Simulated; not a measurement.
**RuO (triplet): correlated methods under varied settings**

What do other methods and options give for RuO (triplet) at this geometry, and how long do they take?

Method: the settings change from run to run; program: unnamed code, Gaussian basis.

11 further runs of the same task are left out: 3 for a known fault of the program, 4 that didn't finish, 4 set aside as unsound or not needed.

## Step 1: The system

The geometry is a PBE0/def2-TZVP stationary point (not a proven minimum) of the parent state, kept for this charge and spin. No spin-orbit coupling is included. Elements past krypton take def2 core potentials.

2 atoms, charge 0, spin multiplicity 3.

Atoms are counted from 1 here; the program's logs count them from 0.

Bond lengths: Ru1–O2 1.615 Å.

## Step 2: HF/def2-SVP

The input, in.yaml:

```yaml
crystal:
  periodic: [false, false, false]
  atoms:
    - {symbol: Ru, position_ang: [0.000000, 0.000000, 0.000000]}
    - {symbol: O, position_ang: [0.000000, 0.000000, 1.614600]}
basis:
  gaussian: {orbitals: def2-SVP}
magnetization: {spin_polarized: true, initial_magnetization: 2}
hamiltonian: {xc: hf}
output: {forces: true, orbitals: {seedname: orbitals}}
```

Started as:

```console
$ dft run in.yaml --threads 1 --pin off --events-out ev --progress --plain --max-ram 2393MiB
```

The program printed:

```text
Functional definition: HF
  name "HF"
  cite "Fock, Z. Phys. 61, 126 (1930) doi:10.1007/BF01340294"
  parent pbe
  exchange = exact_x
  correlation = 0
462 factors; integrals over basis functions are off by at most 1.3e-3 eV
mean field evaluation 1: about -4590.6507 eV, gradient 1.6e1 eV
mean field evaluation 2: about -4590.7782 eV, gradient 1.6e1 eV
mean field evaluation 4: about -4591.8596 eV, gradient 5.0e0 eV
mean field evaluation 8: about -4592.0229 eV, gradient 5.6e-1 eV
mean field evaluation 16: about -4592.0402 eV, gradient 2.9e-1 eV
mean field evaluation 32: about -4592.6946 eV, gradient 5.1e-3 eV
mean field evaluation 64: about -4403.0550 eV, gradient 1.1e2 eV
mean field evaluation 96: about -4591.3990 eV, gradient 9.7e-1 eV
mean field evaluation 128: about -4593.0257 eV, gradient 6.1e-1 eV
mean field evaluation 160: about -4592.5997 eV, gradient 1.2e0 eV
mean field evaluation 192: about -4590.4754 eV, gradient 5.4e-2 eV
mean field evaluation 224: about -4592.6164 eV, gradient 3.1e-1 eV
mean field evaluation 256: about -4592.6911 eV, gradient 3.0e-1 eV
mean field evaluation 288: about -4592.4161 eV, gradient 2.9e-1 eV
mean field evaluation 320: about -4586.3903 eV, gradient 2.6e-2 eV
mean field evaluation 352: about -4592.6885 eV, gradient 7.1e-2 eV
mean field evaluation 384: about -4591.3301 eV, gradient 1.4e1 eV
mean field evaluation 416: about -4587.9359 eV, gradient 1.7e1 eV
mean field evaluation 448: about -4592.7340 eV, gradient 7.6e-1 eV
mean field evaluation 480: about -4593.0036 eV, gradient 7.4e-2 eV
mean field evaluation 512: about -4592.8392 eV, gradient 6.0e-1 eV
mean field evaluation 544: about -4592.5290 eV, gradient 5.0e-1 eV
mean field evaluation 576: about -4591.6819 eV, gradient 2.4e0 eV
mean field evaluation 608: about -4592.0425 eV, gradient 1.8e-1 eV
mean field evaluation 640: about -4590.8730 eV, gradient 5.0e0 eV
mean field evaluation 672: about -4592.5410 eV, gradient 1.9e-1 eV
mean field evaluation 704: about -4592.3432 eV, gradient 1.5e0 eV
mean field evaluation 736: about -4592.4818 eV, gradient 1.1e0 eV
mean field evaluation 768: about -4588.7146 eV, gradient 2.7e1 eV
mean field evaluation 800: about -4591.8552 eV, gradient 1.9e-1 eV
mean field evaluation 832: about -4592.7660 eV, gradient 7.3e-1 eV
mean field evaluation 864: about -4593.0288 eV, gradient 1.4e-1 eV
mean field evaluation 896: about -4592.3762 eV, gradient 7.8e-1 eV
mean field evaluation 928: about -4592.0224 eV, gradient 5.6e-1 eV
mean field evaluation 960: about -4592.0194 eV, gradient 2.6e-1 eV
mean field evaluation 992: about -4591.5039 eV, gradient 4.3e0 eV
mean field evaluation 1024: about -4592.9169 eV, gradient 1.5e0 eV
mean field evaluation 1056: about -4589.4864 eV, gradient 8.5e0 eV
mean field evaluation 1088: about -4592.3543 eV, gradient 4.7e-1 eV
mean field -4593.04528596 eV, -168.7913009810 hartree, gradient 3.0e-6 eV, S^2 3.076132; 24 other end points of the search recorded, 0 dependent functions left out
the calculation of the forces begins
reference -4593.04528596 eV, -168.7913009810 hartree; 13, 11 occupied and 32, 34 virtual orbitals, 462 factors
Total energy: -4593.04528596 eV, -168.7913009810 hartree
Atom 0 at     0.000000     0.000000     0.000000 Å, force     0.000000     0.000000    -8.161840 eV/Å
Atom 1 at     0.000000     0.000000     1.614600 Å, force    -0.000000    -0.000000     8.161840 eV/Å
Dipole moment:    -0.000000    -0.000000    -0.718983 e Å
```

It took 5.5 s on 1 thread of Arm Neoverse V2, shared host.

From the report: ⟨S²⟩ of the determinant 3.076 (pure triplet: 2.00). The determinant is far from a pure spin state, so its energy mixes those of several spin states (harmless only where they are near-degenerate, as at dissociation).

## Step 3: CASSCF(2,10)/def2-SVP

The input, in.yaml:

```yaml
crystal:
  periodic: [false, false, false]
  atoms:
    - {symbol: Ru, position_ang: [0.000000, 0.000000, 0.000000]}
    - {symbol: O, position_ang: [0.000000, 0.000000, 1.614600]}
basis:
  gaussian: {orbitals: def2-SVP}
magnetization: {spin_polarized: false, initial_magnetization: 2}
correlation: {active_space: {window: {electrons: 2, orbitals: 10}}}
output: {forces: true}
```

Launched as before.

The program printed:

```text
Functional definition: HF
  name "HF"
  cite "Fock, Z. Phys. 61, 126 (1930) doi:10.1007/BF01340294"
  parent pbe
  exchange = exact_x
  correlation = 0
462 factors; integrals over basis functions are off by at most 1.3e-3 eV
mean field evaluation 1: about -4590.6683 eV, gradient 2.2e1 eV
mean field evaluation 2: about -4590.7899 eV, gradient 2.2e1 eV
mean field evaluation 4: about -4591.7295 eV, gradient 8.8e0 eV
mean field evaluation 8: about -4591.9249 eV, gradient 1.2e0 eV
mean field evaluation 16: about -4591.9599 eV, gradient 2.8e-6 eV
mean field evaluation 32: about -4591.9937 eV, gradient 6.8e-1 eV
mean field evaluation 64: about -4592.2326 eV, gradient 6.3e-2 eV
mean field evaluation 96: about -4591.6458 eV, gradient 4.9e-2 eV
mean field evaluation 128: about -4592.2260 eV, gradient 7.2e-1 eV
mean field evaluation 160: about -4592.2313 eV, gradient 1.5e-1 eV
mean field evaluation 192: about -4592.2318 eV, gradient 1.2e-1 eV
mean field evaluation 224: about -4591.5947 eV, gradient 4.7e-1 eV
mean field evaluation 256: about -4591.6020 eV, gradient 1.8e-4 eV
mean field evaluation 288: about -4591.4235 eV, gradient 4.9e0 eV
mean field evaluation 320: about -4591.5372 eV, gradient 6.7e-2 eV
mean field evaluation 352: about -4591.9599 eV, gradient 3.1e-2 eV
mean field -4592.23269923 eV, -168.7614389696 hartree, gradient 2.8e-6 eV, S^2 2.000000; 20 other end points of the search recorded, 0 dependent functions left out
reference -4592.23269923 eV, -168.7614389696 hartree; 13, 11 occupied and 32, 34 virtual orbitals, 462 factors
state -4592.33771416 eV, -168.7652981971 hartree
the calculation of the forces begins
Total energy: -4592.33771416 eV, -168.7652981971 hartree
Atom 0 at     0.000000     0.000000     0.000000 Å, force     0.000000    -0.000000    -2.354427 eV/Å
Atom 1 at     0.000000     0.000000     1.614600 Å, force    -0.000000     0.000000     2.354427 eV/Å
Dipole moment:    -0.000000    -0.000000    -1.186765 e Å
```

Wall time 12 s (1 thread of Arm Neoverse V2, shared host).

From the report: 100 determinants; active occupations 1.00, 1.00, 0.00, 0.00, 0.00, 0.00, 0.00, 0.00, 0.00, 0.00.

## Step 4: MP2 on ROHF/def2-SVP

Changes to in.yaml since step 3:

```diff
@@ -8,3 +8,2 @@
 magnetization: {spin_polarized: false, initial_magnetization: 2}
-correlation: {active_space: {window: {electrons: 2, orbitals: 10}}}
-output: {forces: true}
+correlation: {method: mp2, electrons: all}
```

The command is unchanged.

The program printed:

```text
Functional definition: HF
  name "HF"
  cite "Fock, Z. Phys. 61, 126 (1930) doi:10.1007/BF01340294"
  parent pbe
  exchange = exact_x
  correlation = 0
462 factors; integrals over basis functions are off by at most 1.3e-3 eV
mean field evaluation 1: about -4590.6683 eV, gradient 2.2e1 eV
mean field evaluation 2: about -4590.7899 eV, gradient 2.2e1 eV
mean field evaluation 4: about -4591.7295 eV, gradient 8.8e0 eV
mean field evaluation 8: about -4591.9249 eV, gradient 1.2e0 eV
mean field evaluation 16: about -4591.9599 eV, gradient 2.8e-6 eV
mean field evaluation 32: about -4591.9937 eV, gradient 6.8e-1 eV
mean field evaluation 64: about -4592.2326 eV, gradient 6.3e-2 eV
mean field evaluation 96: about -4591.6458 eV, gradient 4.9e-2 eV
mean field evaluation 128: about -4592.2260 eV, gradient 7.2e-1 eV
mean field evaluation 160: about -4592.2313 eV, gradient 1.5e-1 eV
mean field evaluation 192: about -4592.2318 eV, gradient 1.2e-1 eV
mean field evaluation 224: about -4591.5947 eV, gradient 4.7e-1 eV
mean field evaluation 256: about -4591.6020 eV, gradient 1.8e-4 eV
mean field evaluation 288: about -4591.4235 eV, gradient 4.9e0 eV
mean field evaluation 320: about -4591.5372 eV, gradient 6.7e-2 eV
mean field evaluation 352: about -4591.9599 eV, gradient 3.1e-2 eV
mean field -4592.23269923 eV, -168.7614389696 hartree, gradient 1.0e-6 eV, S^2 2.000000; 20 other end points of the search recorded, 0 dependent functions left out
mean field evaluation 384: about -4592.0536 eV, gradient 3.0e-1 eV
mean field evaluation 416: about -4592.9762 eV, gradient 8.0e-1 eV
unrestricted determinant -4593.03531771 eV, -168.7909346548 hartree, S^2 3.0863
reference -4592.23269923 eV, -168.7614389696 hartree; 13, 11 occupied and 32, 34 virtual orbitals, 462 factors
second order -15.09188984 eV of doubles, -0.14566376 eV of singles
Total energy: -4607.47025283 eV, -169.3214087361 hartree
```

Wall time 3.1 s (1 thread of Arm Neoverse V2, shared host).

## Step 5: MP2 on UHF/def2-SVP

The input, in.yaml:

```yaml
crystal:
  periodic: [false, false, false]
  atoms:
    - {symbol: Ru, position_ang: [0.000000, 0.000000, 0.000000]}
    - {symbol: O, position_ang: [0.000000, 0.000000, 1.614600]}
basis:
  gaussian: {orbitals: def2-SVP}
magnetization: {spin_polarized: true, initial_magnetization: 2}
correlation: {method: mp2, electrons: valence}
accuracy: high
output: {forces: true}
```

The command is unchanged.

The program printed:

```text
Functional definition: HF
  name "HF"
  cite "Fock, Z. Phys. 61, 126 (1930) doi:10.1007/BF01340294"
  parent pbe
  exchange = exact_x
  correlation = 0
857 factors; integrals over basis functions are off by at most 3.5e-9 eV
mean field evaluation 1: about -4590.6472 eV, gradient 1.6e1 eV
mean field evaluation 2: about -4590.7787 eV, gradient 1.6e1 eV
mean field evaluation 4: about -4591.8596 eV, gradient 5.0e0 eV
mean field evaluation 8: about -4592.0231 eV, gradient 5.6e-1 eV
mean field evaluation 16: about -4592.0405 eV, gradient 2.9e-1 eV
mean field evaluation 32: about -4592.6947 eV, gradient 1.7e-3 eV
mean field evaluation 64: about -4401.8267 eV, gradient 1.1e2 eV
mean field evaluation 96: about -4591.3988 eV, gradient 9.7e-1 eV
mean field evaluation 128: about -4593.0003 eV, gradient 2.3e-1 eV
mean field evaluation 160: about -4590.1420 eV, gradient 4.3e-1 eV
mean field evaluation 192: about -4589.9710 eV, gradient 2.3e0 eV
mean field evaluation 224: about -4591.1350 eV, gradient 3.0e0 eV
mean field evaluation 256: about -4592.6891 eV, gradient 1.4e-3 eV
mean field evaluation 288: about -4592.6947 eV, gradient 1.4e-2 eV
mean field evaluation 320: about -4591.3059 eV, gradient 4.1e-3 eV
mean field evaluation 352: about -4592.4177 eV, gradient 5.8e-2 eV
mean field evaluation 384: about -4586.3924 eV, gradient 1.9e-1 eV
mean field evaluation 416: about -4592.6668 eV, gradient 2.8e-1 eV
mean field evaluation 448: about -4592.6091 eV, gradient 2.0e0 eV
mean field evaluation 480: about -4592.5380 eV, gradient 3.3e-8 eV
mean field evaluation 512: about -4592.5380 eV, gradient 4.2e-7 eV
mean field evaluation 544: about -4593.0220 eV, gradient 9.8e-1 eV
mean field evaluation 576: about -4591.9974 eV, gradient 9.6e-1 eV
mean field evaluation 608: about -4590.9062 eV, gradient 1.3e1 eV
mean field evaluation 640: about -4592.9990 eV, gradient 1.8e-1 eV
mean field evaluation 672: about -4592.4585 eV, gradient 1.6e0 eV
mean field evaluation 704: about -4593.0073 eV, gradient 5.3e-1 eV
mean field evaluation 736: about -4588.7138 eV, gradient 2.7e1 eV
mean field evaluation 768: about -4591.6848 eV, gradient 1.8e0 eV
mean field evaluation 800: about -4593.0440 eV, gradient 3.3e-1 eV
mean field evaluation 832: about -4592.0367 eV, gradient 2.8e-1 eV
mean field evaluation 864: about -4591.1325 eV, gradient 1.3e1 eV
mean field -4593.04540747 eV, -168.7913054467 hartree, gradient 7.4e-9 eV, S^2 3.076132; 37 other end points of the search recorded, 0 dependent functions left out
1 core orbitals not correlated: weight in the atoms' cores, before any rotation towards them, 1.000 or more for the frozen orbitals, at most 0.000 for the correlated occupied ones
reference -4593.04540747 eV, -168.7913054467 hartree; 12, 10 occupied and 32, 34 virtual orbitals, 857 factors
second order -13.34905879 eV of doubles, -0.00000000 eV of singles
the calculation of the forces begins
Total energy: -4606.39446626 eV, -169.2818743087 hartree
Atom 0 at     0.000000     0.000000     0.000000 Å, force    -0.000000    -0.000000     4.180139 eV/Å
Atom 1 at     0.000000     0.000000     1.614600 Å, force     0.000000     0.000000    -4.180139 eV/Å
Dipole moment:    -0.000000     0.000000    -0.844323 e Å
```

Run time: 12 s. Hardware: 1 thread of Arm Neoverse V2, shared host.

From the report: ⟨S²⟩ of the determinant 3.076 (pure triplet: 2.00). The determinant is far from a pure spin state, so its energy mixes those of several spin states (harmless only where they are near-degenerate, as at dissociation).

## Step 6: CCSD(T) on ROHF/def2-SVP

The input, in.yaml:

```yaml
crystal:
  periodic: [false, false, false]
  atoms:
    - {symbol: Ru, position_ang: [0.000000, 0.000000, 0.000000]}
    - {symbol: O, position_ang: [0.000000, 0.000000, 1.614600]}
basis:
  gaussian: {orbitals: def2-SVP, fitting: {mean_field: def2-universal-jkfit}}
magnetization: {spin_polarized: false, initial_magnetization: 2}
correlation: {method: ccsd_t, electrons: valence}
accuracy: high
scf: {omitted_lower_state_checks: [cluster_reference]}
output: {forces: true}
```

Launched as before.

The program printed:

```text
Functional definition: HF
  name "HF"
  cite "Fock, Z. Phys. 61, 126 (1930) doi:10.1007/BF01340294"
  parent pbe
  exchange = exact_x
  correlation = 0
these checks for a lower state are left out or cut short: cluster_reference
332 factors; integrals over basis functions are off by at most 9.5e-2 eV
mean field evaluation 1: about -4590.8049 eV, gradient 2.2e1 eV
mean field evaluation 2: about -4591.0086 eV, gradient 2.0e1 eV
mean field evaluation 4: about -4591.8956 eV, gradient 1.8e0 eV
mean field evaluation 8: about -4591.9580 eV, gradient 6.6e-2 eV
mean field evaluation 16: about -4592.1705 eV, gradient 1.9e0 eV
mean field evaluation 32: about -4590.5325 eV, gradient 1.5e1 eV
mean field evaluation 64: about -4590.3909 eV, gradient 1.2e0 eV
mean field evaluation 96: about -4591.3559 eV, gradient 5.9e0 eV
mean field evaluation 128: about -4591.6004 eV, gradient 2.2e-5 eV
mean field evaluation 160: about -4591.9581 eV, gradient 9.3e-3 eV
mean field evaluation 192: about -4591.9581 eV, gradient 3.8e-8 eV
mean field -4592.23090404 eV, -168.7613729974 hartree, gradient 1.5e-8 eV, S^2 2.000000; 19 other end points of the search recorded, 0 dependent functions left out
1 core orbitals not correlated: weight in the atoms' cores, before any rotation towards them, 1.000 or more for the frozen orbitals, at most 0.000 for the correlated occupied ones
reference -4592.23090404 eV, -168.7613729974 hartree; 12, 10 occupied and 32, 34 virtual orbitals, 332 factors
second order -15.03278866 eV of doubles, -0.14561343 eV of singles
cycle   1  -13.34820293 eV  change     1.8e0 eV  update   2.2e-1
cycle   2  -14.22021898 eV  change   -8.7e-1 eV  update   1.2e-1
cycle   3  -14.40373894 eV  change   -1.8e-1 eV  update   4.7e-2
cycle   4  -14.41973784 eV  change   -1.6e-2 eV  update   2.1e-2
cycle   5  -14.42194012 eV  change   -2.2e-3 eV  update   7.4e-3
cycle   6  -14.42538203 eV  change   -3.4e-3 eV  update   4.0e-3
cycle   7  -14.42726088 eV  change   -1.9e-3 eV  update   1.6e-3
cycle   8  -14.42765320 eV  change   -3.9e-4 eV  update   7.2e-4
cycle   9  -14.42793521 eV  change   -2.8e-4 eV  update   4.4e-4
cycle  10  -14.42798355 eV  change   -4.8e-5 eV  update   2.0e-4
cycle  11  -14.42779401 eV  change    1.9e-4 eV  update   1.1e-4
cycle  12  -14.42785007 eV  change   -5.6e-5 eV  update   5.8e-5
cycle  13  -14.42787451 eV  change   -2.4e-5 eV  update   3.8e-5
cycle  14  -14.42784945 eV  change    2.5e-5 eV  update   2.0e-5
cycle  15  -14.42788190 eV  change   -3.2e-5 eV  update   8.4e-6
cycle  16  -14.42787814 eV  change    3.8e-6 eV  update   4.2e-6
cycle  17  -14.42787800 eV  change    1.4e-7 eV  update   2.0e-6
cycle  18  -14.42788080 eV  change   -2.8e-6 eV  update   1.1e-6
cycle  19  -14.42788104 eV  change   -2.4e-7 eV  update   5.2e-7
cycle  20  -14.42788117 eV  change   -1.2e-7 eV  update   2.1e-7
cycle  21  -14.42788105 eV  change    1.1e-7 eV  update   1.1e-7
cycle  22  -14.42788106 eV  change   -4.9e-9 eV  update   6.6e-8
cycle  23  -14.42788119 eV  change   -1.3e-7 eV  update   8.0e-8
cycle  24  -14.42788111 eV  change    7.5e-8 eV  update   3.5e-8
cycle  25  -14.42788112 eV  change   -2.5e-9 eV  update   2.0e-8
cycle  26  -14.42788111 eV  change    7.3e-9 eV  update   8.5e-9
cycle  27  -14.42788110 eV  change    1.0e-8 eV  update   4.2e-9
cycle  28  -14.42788110 eV  change    2.0e-9 eV  update   1.9e-9
perturbative correction -0.73096105 eV, -0.0268623231 hartree
the calculation of the forces begins
Total energy: -4607.38974618 eV, -169.3184501713 hartree
Atom 0 at     0.000000     0.000000     0.000000 Å, force    -0.000000    -0.000000    -4.463656 eV/Å
Atom 1 at     0.000000     0.000000     1.614600 Å, force     0.000000     0.000000     4.463656 eV/Å
Dipole moment:    -0.000000     0.000000    -0.779696 e Å
Checks for a lower state left out: cluster_reference
```

Wall time 23 s (1 thread of Arm Neoverse V2, shared host).

From the report: correlation -15.1588 eV; T1 0.034; largest double amplitude 0.05.

## Step 7: NEVPT2(4,6)/def2-SVP

The input, in.yaml:

```yaml
crystal:
  periodic: [false, false, false]
  atoms:
    - {symbol: Ru, position_ang: [0.000000, 0.000000, 0.000000]}
    - {symbol: O, position_ang: [0.000000, 0.000000, 1.614600]}
basis:
  gaussian: {orbitals: def2-SVP}
magnetization: {spin_polarized: false, initial_magnetization: 2}
correlation: {method: sc_nevpt2, electrons: outside_noble_gas, active_space: {window: {electrons: 4, orbitals: 6}, states: [{multiplicity: 3, weights: [1, 1, 0.5]}, {multiplicity: 5, weights: [1]}], root: 0}}
```

Same command.

The program printed:

```text
Functional definition: HF
  name "HF"
  cite "Fock, Z. Phys. 61, 126 (1930) doi:10.1007/BF01340294"
  parent pbe
  exchange = exact_x
  correlation = 0
786 factors; integrals over basis functions are off by at most 9.6e-8 eV
mean field evaluation 1: about -4590.6683 eV, gradient 2.2e1 eV
mean field evaluation 2: about -4590.7900 eV, gradient 2.2e1 eV
mean field evaluation 4: about -4591.7296 eV, gradient 8.8e0 eV
mean field evaluation 8: about -4591.9251 eV, gradient 1.2e0 eV
mean field evaluation 16: about -4591.9601 eV, gradient 2.7e-6 eV
mean field evaluation 32: about -4591.9939 eV, gradient 6.7e-1 eV
mean field evaluation 64: about -4592.2328 eV, gradient 6.3e-2 eV
mean field evaluation 96: about -4591.6459 eV, gradient 7.0e-2 eV
mean field evaluation 128: about -4592.2261 eV, gradient 7.2e-1 eV
mean field evaluation 160: about -4592.2315 eV, gradient 1.5e-1 eV
mean field evaluation 192: about -4592.2320 eV, gradient 1.2e-1 eV
mean field evaluation 224: about -4591.9392 eV, gradient 9.9e-1 eV
mean field evaluation 256: about -4591.6511 eV, gradient 8.7e-1 eV
mean field evaluation 288: about -4591.5871 eV, gradient 1.6e0 eV
mean field evaluation 320: about -4589.9061 eV, gradient 2.5e0 eV
mean field evaluation 352: about -4591.5373 eV, gradient 2.3e-1 eV
mean field evaluation 384: about -4591.9601 eV, gradient 2.4e-2 eV
mean field -4592.23289088 eV, -168.7614460125 hartree, gradient 1.1e-6 eV, S^2 2.000000; 22 other end points of the search recorded, 0 dependent functions left out
reference -4592.23289088 eV, -168.7614460125 hartree; 13, 11 occupied and 32, 34 virtual orbitals, 786 factors
state -4592.37104701 eV, -168.7665231567 hartree
state -4592.28759444 eV, -168.7634563312 hartree
state -4592.14758490 eV, -168.7583110756 hartree
state -4592.37104701 eV, -168.7665231567 hartree; corrected -4603.38199710 eV, -169.1711681092 hartree
state -4592.28759444 eV, -168.7634563312 hartree; corrected -4602.92644600 eV, -169.1544269148 hartree
state -4592.14758490 eV, -168.7583110756 hartree; corrected -4603.42514915 eV, -169.1727539178 hartree
state -4593.74307798 eV, -168.8169443650 hartree
state -4593.74307798 eV, -168.8169443650 hartree; corrected -4604.15497308 eV, -169.1995744522 hartree
Total energy: -4603.38199710 eV, -169.1711681092 hartree
```

Run time: 20 s. Hardware: 1 thread of Arm Neoverse V2, shared host.

From the report: 225 determinants; active occupations (of the averaged states) 1.34, 1.03, 0.90, 0.71, 0.01, 0.01.

(Continued in part 2 of 2.)
